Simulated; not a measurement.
# BeCd3S2: a trial structure relaxed

Aim: relax a trial structure of BeCd3S2 and see where it ends.

Program: an electronic-structure code. Level of theory: DFT PBE, scalar-relativistic, plane waves, PAW. These are calculated values, not measurements.

## 1. Starting point

Symmetry: P6/mmm, No. 191, hexagonal system. Conventional cell: a = 5.774 Å, b = 5.774 Å, c = 4.377 Å, α = 90.00°, β = 90.00°, γ = 120.00°. Be (site symmetry 6/mmm) has 6 S at 3.33 Å and 12 Cd at 3.62 Å in its first shell of neighbours. Around Cd (site symmetry mmm) lie 4 S at 2.75 Å and 4 Cd at 2.89 Å. 

Structure file:

```xyz
6
Lattice="5.7742 0.0000 0.0000 -2.8871 5.0006 0.0000 0.0000 0.0000 4.3773" Properties=species:S:1:pos:R:3 pbc="T T T"
Be    0.0000    0.0000    0.0000
Cd   -1.4435    2.5003    2.1887
Cd    1.4435    2.5003    2.1887
Cd    2.8871    0.0000    2.1887
S     2.8871    1.6669    0.0000
S     0.0000    3.3337    0.0000
```

The cell is invented: species swapped into a database cell of TbAl3Cu2 (P6/mmm, No. 191), with Be on the Tb sites, Cd on the Al sites and S on the Cu sites. Lengths come from tabulated atomic sizes and are only a guess.

## 2. Probe: one point on a coarse mesh

Input file input.yaml:

```yaml
crystal:
  lattice:
    - [5.77419538, 0.0, 0.0]
    - [-2.88709769, 5.00059988, 0.0]
    - [0.0, 0.0, 4.37732213]
  atoms:
    - { symbol: Be, position: [0.0, 0.0, 0.0] }
    - { symbol: Cd, position: [0.0, 0.5, 0.5] }
    - { symbol: Cd, position: [0.5, 0.5, 0.5] }
    - { symbol: Cd, position: [0.5, 0.0, 0.5] }
    - { symbol: S, position: [0.66666667, 0.33333333, 0.0] }
    - { symbol: S, position: [0.33333333, 0.66666667, 0.0] }
basis:
  ecutwfc: 420
kpoints:
  mp_grid: { grid: [3, 3, 4] }
hamiltonian:
  xc: pbe
scf:
  occupations: { method: gaussian, width: 0.1 }
  lower_state_search: "off"
output:
  forces: true
  stress: true
  eigenvalues: true
```

Started as:

```bash
dft run input.yaml --threads 1 --pin off --max-ram 2560MiB --backend cpu --events-out ev --progress --plain --runs-dir out
```

The program printed (excerpt; [...] marks lines left out):

```text
Warning: RAYON_NUM_THREADS=1 ignored (pool sized by the plan → 1); use --threads N
[...]
Pseudopotentials: kind: paw
Pseudopotential: Be, paw, valence charge 2, recommended cutoff 420 eV (normal), Be.paw
Pseudopotential: Cd, paw, valence charge 20, recommended cutoff 420 eV (normal), Cd.paw
Pseudopotential: S, paw, valence charge 6, recommended cutoff 420 eV (normal), S.paw
Functional definition: PBE
[...]
Crystal: 6 atoms, lattice volume = 126.393 Å³
Basis set: ecut = 420 eV, 2487 PW (Γ), exchange–correlation on 80×80×60 points (8 copies of the dense FFT grid, shifted against one another)
Bands: 45, of which v1, the nominal top of the filled ones, is band 37 counted from 1 (36 counted from 0)
Symmetry: 24 space group operations
[...]
SCF converged after 8 iterations
Free energy (F): -26656.357761 eV
[...]
E sigma→0 (E₀):  -26656.346049 eV
Entropy (-TS):   -0.023424 eV (-3.904 meV/atom)
Fermi energy:    9.879651 eV
[...]
--- Forces (eV/Å), atoms counted from 1 ---
  atom   1  Be     0.00000000     0.00000000     0.00000000
  atom   2  Cd     0.00000000     0.00000000     0.00000000
  atom   3  Cd     0.00000000     0.00000000     0.00000000
  atom   4  Cd     0.00000000     0.00000000     0.00000000
  atom   5  S      0.00000000     0.00000000     0.00000000
  atom   6  S      0.00000000    -0.00000000     0.00000000
[...]
--- Stress (GPa, compression-positive) ---
        8.240678      -0.000000       0.000000
       -0.000000       8.240678       0.000000
        0.000000       0.000000      -2.243630
  P = ⅓ Tr σ = 4.7459 GPa (47.459 kbar)
--- Band table (eV; the first three rows and the last of 9) ---
[...]
```

Run time: 3.5 s. Hardware: 1 thread of Arm Neoverse V1, shared host; peak memory 0.36 GiB.

From the probe: pressure 4.7 GPa, largest force 0.00 eV/Å, gap on this mesh none (metal). A cheap, loose relaxation comes first.

## 3. Rough relaxation on the coarse mesh

Edit input.yaml of step 2 so:

```diff
@@ -25 +25,6 @@
   eigenvalues: true
+relax:
+  adjacent_minimum: "off"
+  f_tol: 0.04
+  max_steps: 70
+  cell: { stress_tol: 0.4 }
```

Started as:

```bash
dft run input.yaml --threads 1 --pin off --max-ram 2560MiB --backend cpu --events-out ev --progress --plain --runs-dir out
```

The program printed:

```text
Warning: RAYON_NUM_THREADS=1 ignored (pool sized by the plan → 1); use --threads N
Engine: dft, aarch64-unknown-linux-gnu
[... 5 set-up lines as earlier in the session ...]
  parameter kappa = 0.804
  parameter beta = 0.06672455060314922
  exchange = pbe_x(kappa = kappa, mu = beta*pi^2/3)
  correlation = pbe_c(beta = beta)
Crystal: 6 atoms, lattice volume = 126.393 Å³
Basis set: ecut = 420 eV, 2487 PW (Γ), exchange–correlation on 80×80×60 points (8 copies of the dense FFT grid, shifted against one another)
Bands: 45, of which v1, the nominal top of the filled ones, is band 37 counted from 1 (36 counted from 0)
[... 1 set-up line as earlier in the session ...]
Space group: P6/mmm (ITA 191), of the structure as read, at distance tolerance 5.0e-5 Å
k-points: 9 of 36
Non-local potential: Be, projectors of the file, l = 0: 2, l = 1: 2, l = 2: 1
Non-local potential: Cd, projectors of the file, l = 0: 3, l = 1: 2, l = 2: 2, l = 3: 1
Non-local potential: S, projectors of the file, l = 0: 2, l = 1: 2, l = 2: 2
PAW form: soft (Blöchl's): semilocal exchange-correlation on the pseudo side does not see the compensation charge
PAW one-centre angular grid: Be, 110 points (default); XC on 64 Gauss nodes
PAW one-centre angular grid: Cd, 590 points (default); XC on 64 Gauss nodes
PAW one-centre angular grid: S, 110 points (default); XC on 64 Gauss nodes
Initial density: superposition of atomic densities (neutral atoms: chi_scale 0, normalization atom), corrected by the library's trained network
Initial wavefunctions: pseudopotential atomic-orbital guess
Functional: x = pbe(κ = 0.804, μ = 0.2195149727645171), c = pbe(β = 0.06672455060314922)
SCF iter   1: F=—  HF=-26656.395647 eV  |F-HF|=—  |Δ(HF+E_count)|=         —  Δρ=7.69e-3  dr2=1.39e-1  ethr=1.77e-3  ⟨swp⟩=7.2  Hψ=1537  notcnv=0
preconditioner: auto → Resta (q_TF=auto, 2.495 Å⁻¹)  ε∞=6.1  [insulator: Δε(μ)=0.174 eV  Ē_g=10.355 eV  σ=0.100 eV  W_gap=0.78  n_scr=26 (ndim 8)  ℏωp=23.4 eV  f_vac=0.000  D(μ)=2.77/eV (n_scr^D=20)  ε∞_Penn≈6.1]
SCF iter   2: F=—  HF=-26656.366254 eV  |F-HF|=—  |Δ(HF+E_count)|=   2.94e-2  Δρ=3.89e-3  dr2=3.55e-2  ethr=1.88e-4  ⟨swp⟩=1.1  Hψ=478  notcnv=0
SCF iter   3: F=—  HF=-26656.357799 eV  |F-HF|=—  |Δ(HF+E_count)|=   8.45e-3  Δρ=8.01e-4  dr2=1.50e-3  ethr=4.80e-5  ⟨swp⟩=2.0  Hψ=616  notcnv=0
SCF iter   4: F=—  HF=-26656.357728 eV  |F-HF|=—  |Δ(HF+E_count)|=   7.10e-5  Δρ=3.94e-4  dr2=4.04e-4  ethr=2.03e-6  ⟨swp⟩=2.0  Hψ=454  notcnv=0
SCF iter   5: F=—  HF=-26656.357675 eV  |F-HF|=—  |Δ(HF+E_count)|=   5.34e-5  Δρ=1.37e-4  dr2=6.76e-5  ethr=5.46e-7  ⟨swp⟩=2.0  Hψ=425  notcnv=0
SCF iter   6: F=—  HF=-26656.357761 eV  |F-HF|=—  |Δ(HF+E_count)|=   8.64e-5  Δρ=3.44e-5  dr2=4.62e-6  ethr=9.13e-8  ⟨swp⟩=2.0  Hψ=417  notcnv=0  defer=5
SCF iter   7: F=—  HF=-26656.357761 eV  |F-HF|=—  |Δ(HF+E_count)|=   5.96e-7  Δρ=9.19e-6  dr2=1.17e-7  ethr=6.24e-9  ⟨swp⟩=2.0  Hψ=460  notcnv=0  defer=5
SCF iter   8: F=-26656.357761 eV  HF=-26656.357761 eV  |F-HF|=4.98e-8  |Δ(HF+E_count)|=   1.05e-8  Δρ=4.41e-6  dr2=6.80e-8  ethr=1.35e-10  ⟨swp⟩=9.0  Hψ=1665  notcnv=0
SCF 1 converged in 8 iterations: F = -26656.357761 eV  dr2 = 6.80e-8
relax step   1: F+E_penalty+E_count = -26656.35776082 eV  Δ(F+E_penalty+E_count) = +0.000e0 eV  max|allowed force component| = 1.280e-16 eV/Å  Δτ_max = 0.0000 Å  P = +4.746 GPa  Ω = 126.393 Å³  (8 SCF iters, dr2 threshold 1.00e-7 eV, accepted)
Crystal: 6 atoms, lattice volume = 136.172 Å³
Basis set: ecut = 420 eV, 2697 PW (Γ), exchange–correlation on 80×80×60 points (8 copies of the dense FFT grid, shifted against one another)
Initial density: handed on by an earlier stage of this run
Initial wavefunctions: those handed on with the density
iter 1 solved again at ethr=2.98e-5 eV; its pass at ethr=3.10e-3 eV (dr2=2.20e-2 eV) is discarded
SCF iter   1: F=—  HF=-26656.936500 eV  |F-HF|=—  |Δ(HF+E_count)|=         —  Δρ=3.37e-3  dr2=2.26e-2  ethr=2.98e-5  ⟨swp⟩=1.7  Hψ=2075  notcnv=0
preconditioner: auto → Resta (q_TF=auto, 2.465 Å⁻¹)  ε∞=5.8  [insulator: Δε(μ)=0.278 eV  Ē_g=10.242 eV  σ=0.100 eV  W_gap=0.57  n_scr=32 (ndim 8)  ℏωp=22.5 eV  f_vac=0.000  D(μ)=0.87/eV (n_scr^D=0)  ε∞_Penn≈5.8]
SCF iter   2: F=—  HF=-26656.932865 eV  |F-HF|=—  |Δ(HF+E_count)|=   3.64e-3  Δρ=1.87e-3  dr2=8.24e-3  ethr=2.98e-5  ⟨swp⟩=1.0  Hψ=405  notcnv=0
SCF iter   3: F=—  HF=-26656.931372 eV  |F-HF|=—  |Δ(HF+E_count)|=   1.49e-3  Δρ=4.49e-4  dr2=4.70e-4  ethr=1.11e-5  ⟨swp⟩=2.0  Hψ=434  notcnv=0
SCF iter   4: F=—  HF=-26656.931392 eV  |F-HF|=—  |Δ(HF+E_count)|=   1.98e-5  Δρ=1.86e-4  dr2=6.31e-5  ethr=6.35e-7  ⟨swp⟩=2.0  Hψ=614  notcnv=0
SCF iter   5: F=—  HF=-26656.931386 eV  |F-HF|=—  |Δ(HF+E_count)|=   5.67e-6  Δρ=5.12e-5  dr2=5.88e-6  ethr=8.53e-8  ⟨swp⟩=2.0  Hψ=610  notcnv=0
SCF iter   6: F=-26656.931385 eV  HF=-26656.931386 eV  |F-HF|=5.67e-8  |Δ(HF+E_count)|=   5.15e-7  Δρ=1.54e-5  dr2=5.37e-7  ethr=8.11e-10  ⟨swp⟩=3.7  Hψ=1573  notcnv=0
SCF 2 converged in 6 iterations: F = -26656.931385 eV  dr2 = 5.37e-7
relax step   2: F+E_penalty+E_count = -26656.93138547 eV  Δ(F+E_penalty+E_count) = -5.736e-1 eV  max|allowed force component| = 1.465e-16 eV/Å  Δτ_max = 0.0000 Å  P = +1.690 GPa  Ω = 136.172 Å³  energy of the carried Pulay correction = -2.417e-3 eV  (6 SCF iters, dr2 threshold 6.00e-7 eV, accepted)
Crystal: 6 atoms, lattice volume = 141.789 Å³
Basis set: ecut = 420 eV, 2785 PW (Γ), exchange–correlation on 80×80×60 points (8 copies of the dense FFT grid, shifted against one another)
iter 1 solved again at ethr=3.03e-5 eV; its pass at ethr=3.10e-3 eV (dr2=2.24e-2 eV) is discarded
SCF iter   1: F=—  HF=-26657.362793 eV  |F-HF|=—  |Δ(HF+E_count)|=         —  Δρ=4.33e-3  dr2=2.25e-2  ethr=3.03e-5  ⟨swp⟩=1.8  Hψ=2431  notcnv=0
preconditioner: auto → Resta (q_TF=auto, 2.448 Å⁻¹)  ε∞=5.7  [insulator: Δε(μ)=0.415 eV  Ē_g=10.199 eV  σ=0.100 eV  W_gap=0.65  n_scr=32 (ndim 8)  ℏωp=22.1 eV  f_vac=0.000  D(μ)=5.01/eV (n_scr^D=44)  ε∞_Penn≈5.7]
SCF iter   2: F=—  HF=-26657.359173 eV  |F-HF|=—  |Δ(HF+E_count)|=   3.62e-3  Δρ=2.32e-3  dr2=6.69e-3  ethr=3.03e-5  ⟨swp⟩=1.1  Hψ=406  notcnv=0
SCF iter   3: F=—  HF=-26657.358231 eV  |F-HF|=—  |Δ(HF+E_count)|=   9.42e-4  Δρ=3.04e-4  dr2=1.31e-4  ethr=9.04e-6  ⟨swp⟩=2.0  Hψ=626  notcnv=0
SCF iter   4: F=—  HF=-26657.358237 eV  |F-HF|=—  |Δ(HF+E_count)|=   6.39e-6  Δρ=1.42e-4  dr2=2.24e-5  ethr=1.76e-7  ⟨swp⟩=2.0  Hψ=627  notcnv=0
SCF iter   5: F=—  HF=-26657.358245 eV  |F-HF|=—  |Δ(HF+E_count)|=   8.19e-6  Δρ=3.16e-5  dr2=1.74e-6  ethr=3.03e-8  ⟨swp⟩=2.1  Hψ=632  notcnv=0
SCF iter   6: F=-26657.358245 eV  HF=-26657.358245 eV  |F-HF|=6.35e-8  |Δ(HF+E_count)|=   1.26e-7  Δρ=7.95e-6  dr2=1.07e-7  ethr=8.11e-10  ⟨swp⟩=5.7  Hψ=1720  notcnv=0
SCF 3 converged in 6 iterations: F = -26657.358245 eV  dr2 = 1.07e-7
relax step   3: F+E_penalty+E_count = -26657.35824528 eV  Δ(F+E_penalty+E_count) = -4.269e-1 eV  max|allowed force component| = 1.110e-16 eV/Å  Δτ_max = 0.0000 Å  P = +1.084 GPa  Ω = 141.789 Å³  energy of the carried Pulay correction = -3.712e-3 eV  (6 SCF iters, dr2 threshold 6.00e-7 eV, accepted)
[... 12 lines left out ...]
relax step   4: F+E_penalty+E_count = -26657.57035351 eV  Δ(F+E_penalty+E_count) = -2.121e-1 eV  max|allowed force component| = 9.252e-18 eV/Å  Δτ_max = 0.0000 Å  P = +0.378 GPa  Ω = 146.758 Å³  energy of the carried Pulay correction = -4.812e-3 eV  (7 SCF iters, dr2 threshold 6.00e-7 eV, accepted)
[... 11 lines left out ...]
relax step   5: F+E_penalty+E_count = -26657.58678603 eV  Δ(F+E_penalty+E_count) = -1.643e-2 eV  max|allowed force component| = 2.005e-17 eV/Å  Δτ_max = 0.0000 Å  P = -0.031 GPa  Ω = 148.628 Å³  energy of the carried Pulay correction = -5.215e-3 eV  (6 SCF iters, dr2 threshold 6.00e-7 eV, accepted)
[... 11 lines left out ...]
relax step   6: F+E_penalty+E_count = -26657.64380949 eV  Δ(F+E_penalty+E_count) = -5.702e-2 eV  max|allowed force component| = 1.349e-17 eV/Å  Δτ_max = 0.0000 Å  P = +0.748 GPa  Ω = 148.628 Å³  stress off target by 1.19e0 GPa  SCF on the basis re-selected at this cell (its energy is not comparable with the rows above)  (6 SCF iters)
[... 10 lines left out ...]
relax step   7: F+E_penalty+E_count = -26657.68070696 eV  Δ(F+E_penalty+E_count) = -3.690e-2 eV  max|allowed force component| = 2.429e-17 eV/Å  Δτ_max = 0.0000 Å  P = +0.512 GPa  Ω = 151.429 Å³  energy of the carried Pulay correction = -6.080e-4 eV  (5 SCF iters, dr2 threshold 6.00e-7 eV, accepted)
[... 10 lines left out ...]
relax step   8: F+E_penalty+E_count = -26657.68399985 eV  Δ(F+E_penalty+E_count) = -3.293e-3 eV  max|allowed force component| = 5.281e-17 eV/Å  Δτ_max = 0.0000 Å  P = -0.086 GPa  Ω = 154.273 Å³  energy of the carried Pulay correction = -1.226e-3 eV  (5 SCF iters, dr2 threshold 6.00e-7 eV, accepted)
Basis set: ecut = 420 eV, 2983 PW (Γ), exchange–correlation on 96×96×50 points (8 copies of the dense FFT grid, shifted against one another)
iter 1 solved again at ethr=7.93e-8 eV; its pass at ethr=3.10e-3 eV (dr2=5.86e-5 eV) is discarded
SCF iter   1: F=—  HF=-26657.685033 eV  |F-HF|=—  |Δ(HF+E_count)|=         —  Δρ=9.41e-5  dr2=2.61e-6  ethr=7.93e-8  ⟨swp⟩=3.0  Hψ=2654  notcnv=0
preconditioner: auto → Kerker (q_TF=auto, 2.414 Å⁻¹)  [metal: Δε(μ)=0.012 eV  Ē_g=10.103 eV  σ=0.100 eV  W_gap=0.07  n_scr=32 (ndim 8)  ℏωp=21.1 eV  f_vac=0.000  D(μ)=5.73/eV (n_scr^D=44)]
SCF iter   2: F=—  HF=-26657.685068 eV  |F-HF|=—  |Δ(HF+E_count)|=   3.51e-5  Δρ=4.78e-5  dr2=8.35e-7  ethr=3.52e-9  ⟨swp⟩=2.9  Hψ=825  notcnv=0
SCF iter   3: F=—  HF=-26657.685069 eV  |F-HF|=—  |Δ(HF+E_count)|=   9.25e-7  Δρ=8.76e-6  dr2=8.26e-8  ethr=1.13e-9  ⟨swp⟩=2.0  Hψ=597  notcnv=0
SCF iter   4: F=—  HF=-26657.685069 eV  |F-HF|=—  |Δ(HF+E_count)|=   2.20e-8  Δρ=2.40e-6  dr2=2.38e-8  ethr=1.12e-10  ⟨swp⟩=2.3  Hψ=493  notcnv=0
SCF iter   5: F=-26657.685069 eV  HF=-26657.685069 eV  |F-HF|=4.66e-10  |Δ(HF+E_count)|=  1.46e-10  Δρ=6.66e-7  dr2=1.42e-9  ethr=5.19e-12  ⟨swp⟩=3.1  Hψ=1359  notcnv=0
SCF 9 converged in 5 iterations: F = -26657.685069 eV  dr2 = 1.42e-9
relax step   9: F+E_penalty+E_count = -26657.68506879 eV  Δ(F+E_penalty+E_count) = -1.069e-3 eV  max|allowed force component| = 5.937e-17 eV/Å  Δτ_max = 0.0000 Å  P = -0.091 GPa  Ω = 154.273 Å³  stress off target by 1.30e-1 GPa  SCF on the basis re-selected at this cell (its energy is not comparable with the rows above)  (5 SCF iters)
basis re-selected at this cell: Δ(F+E_penalty+E_count) = -1.069e-3 eV, ΔP = -0.006 GPa vs the last step (what re-selecting the basis moved, of the pressure what is left beyond the Pulay correction that the steps carried, after the strain that the cell walked since its last selection, with what the two solves' SCF thresholds leave and, on support functions, any second-order correction that the steps lacked; it is no measure of the basis error at this ecutwfc). The dense FFT grid was sized anew with the basis: this SCF ran on 48×48×25 points, the steps before it on 45×45×27, so part of this shift can come from that change (see relax.cell in the input reference). This SCF's stress stands 1.30e-1 GPa from its target on what of the cell is left free (relax.cell.stress_tol is 4.00e-1 GPa) and its largest allowed force component is 5.94e-17 eV/Å (relax.f_tol is 4.00e-2 eV/Å): within both
SCF converged after 5 iterations
Free energy (F): -26657.685069 eV
Harris-Foulkes:  -26657.685069 eV  (|F-HF|=4.66e-10)
Internal energy: -26657.656437 eV  (E = F + TS)
E sigma→0 (E₀):  -26657.670753 eV
Entropy (-TS):   -0.028632 eV (-4.772 meV/atom)
Fermi energy:    7.854294 eV
--- Per-component energies (eV) ---
  E_band       = -1587.148722
  E_kinetic    = 1735.867047
  E_local      = -13485.733668  (includes V_loc(G=0)·N_el)
  E_nonlocal   = 165.390773
  E_hartree    = 6241.765622
  E_xc         = -737.191770
  E_vxc        = -851.285532  (∫ρ·V_xc dr)
  E_paw        = -13511.506376  (= ΣΔE_a)
  E_vpaw       = -1634.915662  (= ΣTr[D̂ρ^β])
  E_aug_tail   = 0.000043  (compensation charges beyond the density's cutoff)
  E_ewald      = -7066.248107
  E_smearing   = -0.028632  (= −TS)
  E_closure    = 0.000000  (closes the sum)
  Σ components = -26657.685069   (vs F -26657.685069, Δ=0.00e0)
--- Forces (eV/Å), atoms counted from 1 ---
  atom   1  Be    -0.00000000    -0.00000000     0.00000000
  atom   2  Cd     0.00000000     0.00000000     0.00000000
  atom   3  Cd     0.00000000    -0.00000000     0.00000000
  atom   4  Cd     0.00000000     0.00000000     0.00000000
  atom   5  S     -0.00000000     0.00000000     0.00000000
  atom   6  S      0.00000000    -0.00000000     0.00000000
  max |Σ_I F_I| component: 1.39e-17 eV/Å
--- Stress (GPa, compression-positive) ---
       -0.129918       0.000000       0.000000
        0.000000      -0.129918       0.000000
        0.000000       0.000000      -0.014597
  P = ⅓ Tr σ = -0.0915 GPa (-0.915 kbar)
--- Band table (eV; the first three rows and the last of 9) ---
  k-point 0: bands = ["-95.4172", "-95.4170", "-95.4170", "-56.5312", "-56.5312", "-56.5292", "-56.4711", "-56.4659", "-56.4659", "-56.4569", "-56.4564", "-56.4564", "-6.5141", "-5.7892", "-1.8389", "-1.6891", "-1.6485", "-1.6485", "-1.5723", "-1.5723", "-1.3564", "-1.3564", "-1.2495", "-1.2209", "-1.2209", "-1.2037", "-1.2037", "-1.1921", "-1.0524", "2.3701", "2.3701", "3.6734", "3.6734", "4.1566", "4.4580", "6.2095", "7.2874", "7.9584", "7.9584", "10.0481", "10.6349", "10.6349", "12.0358", "13.1564", "13.1564"]
  k-point 1: bands = ["-95.4172", "-95.4170", "-95.4170", "-56.5311", "-56.5311", "-56.5292", "-56.4710", "-56.4658", "-56.4658", "-56.4577", "-56.4572", "-56.4572", "-6.1482", "-5.8401", "-1.7567", "-1.5889", "-1.5889", "-1.5462", "-1.5462", "-1.3926", "-1.3926", "-1.3155", "-1.2929", "-1.2884", "-1.2884", "-1.2361", "-1.1629", "-1.1629", "-1.0495", "2.1925", "2.6924", "2.6924", "3.8969", "4.4532", "4.4532", "5.3638", "8.4391", "8.4391", "8.5814", "8.5814", "9.0809", "9.9209", "11.5205", "11.5205", "13.0388"]
  k-point 2: bands = ["-95.4172", "-95.4170", "-95.4170", "-56.5311", "-56.5311", "-56.5291", "-56.4710", "-56.4658", "-56.4658", "-56.4585", "-56.4580", "-56.4580", "-5.8875", "-5.6721", "-2.1162", "-1.7150", "-1.7150", "-1.5566", "-1.5566", "-1.3508", "-1.3508", "-1.3001", "-1.2795", "-1.2660", "-1.2660", "-1.0467", "-1.0331", "-1.0331", "-0.3756", "1.2979", "2.0236", "3.2629", "3.2629", "5.5524", "5.5524", "6.3624", "6.7675", "6.7675", "7.8088", "8.7272", "8.7272", "10.0126", "10.0126", "11.5171", "11.5204"]
  k-point 8: bands = ["-95.4171", "-95.4171", "-95.4170", "-56.5310", "-56.5301", "-56.5301", "-56.4684", "-56.4684", "-56.4658", "-56.4583", "-56.4583", "-56.4580", "-5.7845", "-5.7845", "-1.6955", "-1.6955", "-1.6261", "-1.4952", "-1.4612", "-1.3929", "-1.3929", "-1.3169", "-1.3169", "-1.2706", "-1.1816", "-1.1816", "-1.0857", "-1.0569", "-1.0569", "1.6191", "1.6191", "3.1854", "4.3955", "4.3955", "5.6020", "5.6955", "6.8413", "7.8633", "7.8633", "8.4910", "9.8609", "9.8609", "12.1472", "12.1472", "12.2602"]
--- Relaxed structure (7 steps of the walk, 7 accepted, 2 SCFs on fresh bases) ---
  F+E_penalty+E_count = -26657.68506879 eV   max|allowed force component| = 5.937e-17 eV/Å   (the final SCF, on the basis selected at the relaxed cell)
  cell:  # Å, volume = 154.2732 Å³
    - [6.935280716021689, 1.181834486161169e-33, 0.0]
    - [-3.4676403580108444, 6.006129282451114, 0.0]
    - [0.0, 0.0, 3.703664669284761]
  atoms:
    - { symbol: Be, position: [1.4090890520707423e-35, 4.2542566970039e-35, 0.0] }
    - { symbol: Cd, position: [0.0, 0.5, 0.5] }
    - { symbol: Cd, position: [0.5, 0.5, 0.5] }
    - { symbol: Cd, position: [0.5, 7.453725191332171e-35, 0.5] }
    - { symbol: S, position: [0.6666666666666666, 0.3333333333333333, 0.0] }
    - { symbol: S, position: [0.3333333333333333, 0.6666666666666666, 0.0] }
```

Wall time 34 s (1 thread of Arm Neoverse V1, shared host); peak memory 0.4 GiB.

Step by step:

```csv
step,energy from step 1 (eV/cell),largest force component (eV/Å),pressure (GPa),volume (Å³)
1,0.0000,0.0000,4.75,126.39
2,-0.5736,0.0000,1.69,136.17
3,-1.0005,0.0000,1.08,141.79
4,-1.2126,0.0000,0.38,146.76
5,-1.2290,0.0000,-0.03,148.63
6,-1.2860,0.0000,0.75,148.63
7,-1.3229,0.0000,0.51,151.43
8,-1.3262,0.0000,-0.09,154.27
9,-1.3273,0.0000,-0.09,154.27
```

Step 1 is the start. Steps 6, 9 each repeat the geometry before them on a plane-wave basis chosen anew, so the energy can jump there without any move.

|  | before | after | change |
| --- | --- | --- | --- |
| a (Å) | 5.774 | 6.935 | +20.1 % |
| b (Å) | 5.774 | 6.935 | +20.1 % |
| c (Å) | 4.377 | 3.704 | -15.4 % |
| volume (Å³/atom) | 21.07 | 25.71 | +22.1 % |
| shortest distance (Å) | 2.751 | 2.727 | -0.9 % |
| space group (0.01 Å) | P6/mmm | P6/mmm | same |

The run keeps the 24 symmetry operations of the start, so it could not have lowered the symmetry.

(Part 1 of 2 ends here.)
